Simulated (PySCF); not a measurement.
# From one method to the next for CaO⁺, part 3 of 3

PySCF 2.14.0; each run moves one setting of the base script, with the edits that it forces. The steps go on from the part before.

### 7 Wb97x-v (ROKS)

Run 5 changes functional: none (Hartree–Fock) → wb97x-v; SCF type: ROHF → ROKS; step after the SCF: casscf → analyze.

Contents of input.py:

```python
from pyscf import gto, dft

mol = gto.M(
    atom='Ca 0 0 0; O 0 0 2.023',
    basis='sto-3g',
    charge=1,
    spin=1,
    verbose=4,
)
mf = dft.ROKS(mol, xc='wb97x-v')
mf.kernel()
mf.analyze()
print('orbital energies (hartree):', mf.mo_energy[..., max(0, mol.nelec[1]-3):mol.nelec[0]+3].round(4))
```

Started as:

```console
$ OMP_NUM_THREADS=1 python input.py
```

Standard output:

```text
PySCF version 2.14.0

[INPUT] verbose = 4
[INPUT] num. atoms = 2
[INPUT] num. electrons = 27
[INPUT] charge = 1
[INPUT] spin (= nelec alpha-beta = 2S) = 1
[INPUT] symmetry False subgroup None
[INPUT] Mole.unit = angstrom
[INPUT] Symbol           X                Y                Z      unit          X                Y                Z       unit  Magmom
[INPUT]  1 Ca     0.000000000000   0.000000000000   0.000000000000 AA    0.000000000000   0.000000000000   0.000000000000 Bohr   0.0
[INPUT]  2 O      0.000000000000   0.000000000000   2.023000000000 AA    0.000000000000   0.000000000000   3.822915949995 Bohr   0.0

nuclear repulsion = 41.8528688814632
number of shells = 10
number of NR pGTOs = 54
number of NR cGTOs = 18
basis = sto-3g
ecp = {}

******** <class 'pyscf.dft.roks.ROKS'> ********
method = ROKS
initial guess = minao
damping factor = 0
level_shift factor = 0
DIIS = <class 'pyscf.scf.diis.CDIIS'>
diis_start_cycle = 1
diis_space = 8
diis_damp = 0
SCF conv_tol = 1e-09
SCF conv_tol_grad = None
SCF max_cycles = 50
direct_scf = True
direct_scf_tol = 1e-13
num. doubly occ = 13  num. singly occ = 1
XC library pyscf.dft.libxc version 7.0.0
    S. Lehtola, C. Steigemann, M. J.T. Oliveira, and M. A.L. Marques.,  SoftwareX 7, 1–5 (2018)
XC functionals = wb97x-v
    N. Mardirossian and M. Head-Gordon.,  Phys. Chem. Chem. Phys. 16, 9904-9924 (2014)
radial grids:
    Treutler-Ahlrichs [JCP 102, 346 (1995); DOI:10.1063/1.469408] (M4) radial grids

becke partition: Becke, JCP 88, 2547 (1988); DOI:10.1063/1.454033
pruning grids: <function nwchem_prune>
grids dens level: 3
symmetrized grids: False
atomic radii adjust function: <function treutler_atomic_radii_adjust>
** Following is NLC and NLC Grids **
NLC functional = wb97x-v
radial grids:
    Treutler-Ahlrichs [JCP 102, 346 (1995); DOI:10.1063/1.469408] (M4) radial grids

becke partition: Becke, JCP 88, 2547 (1988); DOI:10.1063/1.454033
pruning grids: <function nwchem_prune>
grids dens level: 3
symmetrized grids: False
atomic radii adjust function: <function treutler_atomic_radii_adjust>
small_rho_cutoff = 0
Set gradient conv threshold to 3.16228e-05
tot grids = 34512
tot grids = 34512
init E= -744.102272801438
  HOMO = -0.38107652864622  LUMO = -0.162550624320553  gap/eV = 5.94639
cycle= 1 E= -744.395411931008  delta_E= -0.293  |g|= 0.283  |ddm|= 1.98

WARN: HOMO -0.10407787307378 >= LUMO -0.147305752005133

cycle= 2 E= -743.30939544995  delta_E= 1.09  |g|= 1.71  |ddm|=  2.2
  HOMO = -0.208256195169466  LUMO = -0.183883710807919  gap/eV = 0.66321
cycle= 3 E= -744.458787234618  delta_E= -1.15  |g|= 0.188  |ddm|= 1.46
  HOMO = -0.294161856678794  LUMO = -0.182472097080519  gap/eV = 3.03923
cycle= 4 E= -744.48447436945  delta_E= -0.0257  |g|= 0.0127  |ddm|= 0.338
  HOMO = -0.298164255904157  LUMO = -0.181697520368954  gap/eV = 3.16922
cycle= 5 E= -744.48471144145  delta_E= -0.000237  |g|= 0.00498  |ddm|= 0.0574
  HOMO = -0.296470311478035  LUMO = -0.181709882199054  gap/eV = 3.12279
cycle= 6 E= -744.484736335681  delta_E= -2.49e-05  |g|= 0.000614  |ddm|= 0.014
  HOMO = -0.295911324471768  LUMO = -0.181673082072735  gap/eV = 3.10858
cycle= 7 E= -744.484736754411  delta_E= -4.19e-07  |g|= 0.000795  |ddm|= 0.00428
  HOMO = -0.295473975558505  LUMO = -0.181664253993614  gap/eV = 3.09692
cycle= 8 E= -744.484737406386  delta_E= -6.52e-07  |g|= 9.68e-05  |ddm|= 0.00232
  HOMO = -0.295522402698105  LUMO = -0.181665928868828  gap/eV = 3.09819
cycle= 9 E= -744.48473741991  delta_E= -1.35e-08  |g|= 4.86e-05  |ddm|= 0.000302
  HOMO = -0.295582278404381  LUMO = -0.181666805948152  gap/eV = 3.09980
cycle= 10 E= -744.484737422836  delta_E= -2.93e-09  |g|= 1.1e-05  |ddm|= 0.00022
  HOMO = -0.295581538534023  LUMO = -0.181666588584095  gap/eV = 3.09978
cycle= 11 E= -744.484737423099  delta_E= -2.63e-10  |g|= 3.01e-06  |ddm|= 4.21e-05
  HOMO = -0.295578943296318  LUMO = -0.181666392387147  gap/eV = 3.09972
Extra cycle  E= -744.484737423119  delta_E= -2.02e-11  |g|= 4.2e-06  |ddm|= 1.81e-05
converged SCF energy = -744.484737423119
**** SCF Summaries ****
Total Energy =                        -744.484737423119441
Nuclear Repulsion Energy =              41.852868881463166
One-electron Energy =                -1099.726374251858715
Two-electron Energy =                  313.388767947276051
Two-electron Coulomb Energy =          357.859841088176950
DFT Exchange-Correlation Energy =      -44.471073140900891
HOMO-LUMO gap [eV] =                     3.099718395312346
**** MO energy ****
                Roothaan           | alpha              | beta
MO #1   energy= -143.85071146425   | -143.850751214051  | -143.850671714449  occ= 2
MO #2   energy= -19.0859514576508  | -19.091693020232   | -19.0802098950696  occ= 2
MO #3   energy= -15.3580395373683  | -15.3580844651219  | -15.3579946096147  occ= 2
MO #4   energy= -12.6689001007353  | -12.6690395478951  | -12.6687606535754  occ= 2
MO #5   energy= -12.6680473678644  | -12.6680737775376  | -12.6680209581913  occ= 2
MO #6   energy= -12.6680012861546  | -12.6680276697451  | -12.6679749025641  occ= 2
MO #7   energy= -2.15002797971521  | -2.15021202169033  | -2.14984393774009  occ= 2
MO #8   energy= -1.43117538311229  | -1.43234783317215  | -1.43000293305243  occ= 2
MO #9   energy= -1.42391078100456  | -1.42434095965727  | -1.42348060221059  occ= 2
MO #10  energy= -1.42127952203584  | -1.42135705349832  | -1.42120199057338  occ= 2
MO #11  energy= -1.09656931147083  | -1.13296227963924  | -1.06017634330241  occ= 2
MO #12  energy= -0.446867517908926 | -0.459045015998482 | -0.434690019819374 occ= 2
MO #13  energy= -0.441277474986643 | -0.45451100664881  | -0.428043943310776 occ= 2
MO #14  energy= -0.295578943296318 | -0.533810383368106 | -0.0573485133081419 occ= 1
MO #15  energy= -0.181666392387147 | -0.184200877882768 | -0.179131906891535 occ= 0
MO #16  energy= -0.0390957807789162 | -0.0461030840084128 | -0.0320874676149472 occ= 0
MO #17  energy= -0.0373583455151247 | -0.0389308427204308 | -0.035785848315656 occ= 0
MO #18  energy= 0.0762918147776844 | 0.0724671273322004 | 0.0801165022231626 occ= 0
 ** Mulliken pop on meta-lowdin orthogonal AOs  **
 ** Mulliken pop  **
pop of  0 Ca 1s           2.00000
pop of  0 Ca 2s           1.99994
pop of  0 Ca 3s           1.99996
pop of  0 Ca 4s           0.53493
pop of  0 Ca 2px          1.99996
pop of  0 Ca 2py          1.99997
pop of  0 Ca 2pz          1.99996
pop of  0 Ca 3px          1.99952
pop of  0 Ca 3py          1.99967
pop of  0 Ca 3pz          1.99823
pop of  0 Ca 4px          0.03135
pop of  0 Ca 4py          0.15337
pop of  0 Ca 4pz          0.02028
pop of  1 O 1s            1.99994
pop of  1 O 2s            1.96974
pop of  1 O 2px           0.97065
pop of  1 O 2py           1.84550
pop of  1 O 2pz           1.47702
 ** Mulliken atomic charges  **
charge of    0Ca =      1.26285
charge of    1O =     -0.26285

WARN: System has nonzero charge 1; the dipole moment is origin-dependent.
Location of origin: [0. 0. 0.]

Dipole moment(X, Y, Z, Debye):  0.00000,  0.00000, -3.42248
orbital energies (hartree): [-1.0966 -0.4469 -0.4413 -0.2956 -0.1817 -0.0391 -0.0374]
```

It took 36 s on 1 thread of AMD EPYC 9B45, shared host; peak memory 0.15 GiB.

Outcome: E(SCF) = -744.484737 Eh, 11 cycles.

### 8 Gradient

Run 6 changes step after the SCF: casscf → gradient.

Contents of input.py:

```python
from pyscf import gto, scf

mol = gto.M(
    atom='Ca 0 0 0; O 0 0 2.023',
    basis='sto-3g',
    charge=1,
    spin=1,
    verbose=4,
)
mf = scf.ROHF(mol)
mf.kernel()
mf.nuc_grad_method().kernel()
mf.dip_moment()
print('orbital energies (hartree):', mf.mo_energy[..., max(0, mol.nelec[1]-3):mol.nelec[0]+3].round(4))
```

Started as:

```console
$ OMP_NUM_THREADS=1 python input.py
```

Standard output:

```text
PySCF version 2.14.0

[INPUT] verbose = 4
[INPUT] num. atoms = 2
[INPUT] num. electrons = 27
[INPUT] charge = 1
[INPUT] spin (= nelec alpha-beta = 2S) = 1
[INPUT] symmetry False subgroup None
[INPUT] Mole.unit = angstrom
[INPUT] Symbol           X                Y                Z      unit          X                Y                Z       unit  Magmom
[INPUT]  1 Ca     0.000000000000   0.000000000000   0.000000000000 AA    0.000000000000   0.000000000000   0.000000000000 Bohr   0.0
[INPUT]  2 O      0.000000000000   0.000000000000   2.023000000000 AA    0.000000000000   0.000000000000   3.822915949995 Bohr   0.0

nuclear repulsion = 41.8528688814632
number of shells = 10
number of NR pGTOs = 54
number of NR cGTOs = 18
basis = sto-3g
ecp = {}

******** <class 'pyscf.scf.rohf.ROHF'> ********
method = ROHF
initial guess = minao
damping factor = 0
level_shift factor = 0
DIIS = <class 'pyscf.scf.diis.CDIIS'>
diis_start_cycle = 1
diis_space = 8
diis_damp = 0
SCF conv_tol = 1e-09
SCF conv_tol_grad = None
SCF max_cycles = 50
direct_scf = True
direct_scf_tol = 1e-13
num. doubly occ = 13  num. singly occ = 1
Set gradient conv threshold to 3.16228e-05
init E= -742.981101815371
  HOMO = -0.39528562033883  LUMO = -0.132510356328524  gap/eV = 7.15048
cycle= 1 E= -743.493165165204  delta_E= -0.512  |g|= 0.226  |ddm|= 1.98

WARN: HOMO -0.0465119733508587 >= LUMO -0.161260289724857

cycle= 2 E= -743.240677156574  delta_E= 0.252  |g|= 0.646  |ddm|=  1.5

WARN: HOMO -0.142892821061253 >= LUMO -0.161306580852385

cycle= 3 E= -743.520392911127  delta_E= -0.28  |g|= 0.0787  |ddm|= 0.954
  HOMO = -0.186320638913922  LUMO = -0.158396403246609  gap/eV = 0.75986
cycle= 4 E= -743.540622360247  delta_E= -0.0202  |g|= 0.0624  |ddm|= 0.393
  HOMO = -0.159404300930911  LUMO = -0.155979270520502  gap/eV = 0.09320
cycle= 5 E= -743.545212462752  delta_E= -0.00459  |g|= 0.0116  |ddm|= 0.179
  HOMO = -0.193672766370217  LUMO = -0.155203442318824  gap/eV = 1.04680
cycle= 6 E= -743.545481556095  delta_E= -0.000269  |g|= 0.0079  |ddm|= 0.0723
  HOMO = -0.202899107433849  LUMO = -0.154948423158336  gap/eV = 1.30480
cycle= 7 E= -743.545402401359  delta_E= 7.92e-05  |g|= 0.00928  |ddm|= 0.0698
  HOMO = -0.194880571729784  LUMO = -0.154458600957246  gap/eV = 1.09994
cycle= 8 E= -743.545656965355  delta_E= -0.000255  |g|= 0.00124  |ddm|= 0.0562
  HOMO = -0.198206868813793  LUMO = -0.154587976432159  gap/eV = 1.18693
cycle= 9 E= -743.545655738423  delta_E= 1.23e-06  |g|= 0.00137  |ddm|= 0.0113
  HOMO = -0.19771156221881  LUMO = -0.154498885898945  gap/eV = 1.17588
cycle= 10 E= -743.545661049964  delta_E= -5.31e-06  |g|= 0.00015  |ddm|= 0.00782
  HOMO = -0.197970845558198  LUMO = -0.154510632208827  gap/eV = 1.18261
cycle= 11 E= -743.545661074091  delta_E= -2.41e-08  |g|= 5.51e-05  |ddm|= 0.00083
  HOMO = -0.197970904295877  LUMO = -0.154505269594245  gap/eV = 1.18276
cycle= 12 E= -743.545661082386  delta_E= -8.29e-09  |g|= 2.78e-06  |ddm|= 0.000309
  HOMO = -0.197969342153929  LUMO = -0.15450590148781  gap/eV = 1.18270
cycle= 13 E= -743.545661082396  delta_E= -9.78e-12  |g|= 2.71e-07  |ddm|= 1.31e-05
  HOMO = -0.197969273548209  LUMO = -0.15450589242221  gap/eV = 1.18270
Extra cycle  E= -743.545661082392  delta_E= 3.64e-12  |g|= 1.1e-06  |ddm|= 8.3e-06
converged SCF energy = -743.545661082392

******** <class 'pyscf.grad.rohf.Gradients'> for <class 'pyscf.scf.rohf.ROHF'> ********
unit = Eh/Bohr
--------------- ROHF gradients ---------------
         x                y                z
0 Ca     0.0000000153     0.0000000049     0.0948365667
1 O    -0.0000000153    -0.0000000049    -0.0948365667
----------------------------------------------

WARN: System has nonzero charge 1; the dipole moment is origin-dependent.
Location of origin: [0. 0. 0.]

Dipole moment(X, Y, Z, Debye): -0.00000, -0.00000, -4.72480
orbital energies (hartree): [-1.2376e+00 -4.9380e-01 -4.5320e-01 -1.9800e-01 -1.5450e-01 -2.3000e-03
 -2.0000e-04]
```

Wall time 0.47 s (1 thread of AMD EPYC 9B45, shared host).

Outcome: E(SCF) = -743.545661 Eh (no change), 13 cycles, gradient on the second atom -0.0948 Eh/bohr.

### 9 All runs together

This closing draws on all 3 parts.

| run | E(SCF) (hartree) | from base (eV) | cycles | gap, α spin (eV) | after the SCF |
| --- | --- | --- | --- | --- | --- |
| base | -743.545661 | 0 | 13 | n/a | CASSCF correlation 0.000 eV (this space leaves nothing to correlate) |
| stability test (UHF) | -743.544709 | +0.0259 | 13 | 7.78 | unstable: internal, UHF/UKS -> GHF/GKS |
| population analysis | -743.545661 | 0.0000 | 13 | n/a | n/a |
| m06 (ROKS) | -744.467306 | not comparable | 20 | n/a | n/a |
| EOM-EA | -743.545661 | 0.0000 | 13 | n/a | CCSD correlation -2.100 eV, core frozen, first root -3.84 eV |
| wb97x-v (ROKS) | -744.484737 | not comparable | 11 | n/a | n/a |
| gradient | -743.545661 | 0.0000 | 13 | n/a | n/a |

Wall time on 1 thread of AMD EPYC 9B45, shared host, start-up included: base 0.49 s; stability test (UHF) 0.48 s; population analysis 0.42 s; m06 (ROKS) 1.8 s; EOM-EA 0.69 s; wb97x-v (ROKS) 36 s; gradient 0.47 s.

A lower total energy from another functional means nothing by itself. The dearest run is “wb97x-v (ROKS)”, at 36 s against 0.49 s.
